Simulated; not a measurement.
MoPd:

```
CELL_PARAMETERS angstrom
2.79390 0.00000 0.00000
-1.39695 2.41958 0.00000
0.00000 0.00000 4.56637
ATOMIC_POSITIONS crystal
Pd 0.33333 0.66667 0.00000
Mo 0.66667 0.33333 0.50000
```

The cell comes from a database or a generator and needn't be the stable form of this composition.

| Property | Result |
| --- | --- |
| Program | unnamed code |
| Task | relaxation of cell and atoms |
| Functional | PBEsol0 |
| Potentials or basis | built-in PAW |
| Cutoff | 420 eV (not typed: the program's choice for these potentials) |
| k mesh | 6 × 6 × 3 |
| Occupations | fermi-dirac, width 0.05 eV |
| Spin | no spin polarisation |

At the start: volume 15.43 Å³/atom.

Where does the relaxation end?

It ends after 5 steps and the volume is 14.50 Å³/atom (-6.0 %); space group P-6m2 (No. 187, to 0.05 Å).

The path:
```tsv
step	energy change (eV)	largest force (eV/Å)	volume (Å³)
1	0.0000	0.0000	30.87
2	-0.0979	0.0000	29.21
3	-0.0996	0.0000	28.97
4	-0.0996	0.0000	29.00
5	-0.0978	0.0000	29.00
```

Final structure:
```yaml
crystal:
  lattice:
    - [2.72120, 0.00000, 0.00000]
    - [-1.36060, 2.35663, 0.00000]
    - [0.00000, 0.00000, 4.52264]
  atoms:
    - { symbol: Pd, position: [0.33333, 0.66667, 0.00000] }
    - { symbol: Mo, position: [0.66667, 0.33333, 0.50000] }
```

Caveat: the k mesh is coarse (spacing up to 0.46 Å⁻¹), so the values aren't converged, least of all with exact exchange; the plane-wave basis is chosen anew once the cell has moved, so the energies of steps on either side of that aren't comparable; the PAW data sets come from PBE, with cores solved anew for the run's functional, which leaves a small shift of forces and pressure.

Run time: the PBEsol0 cell relaxation behind this (2 atoms in its input) needed 45 s of wall time on one NVIDIA H100 GPU, with 2 threads of AMD EPYC 7R13 (Zen 3). The host was shared, so the time is rough. The program was a development build.
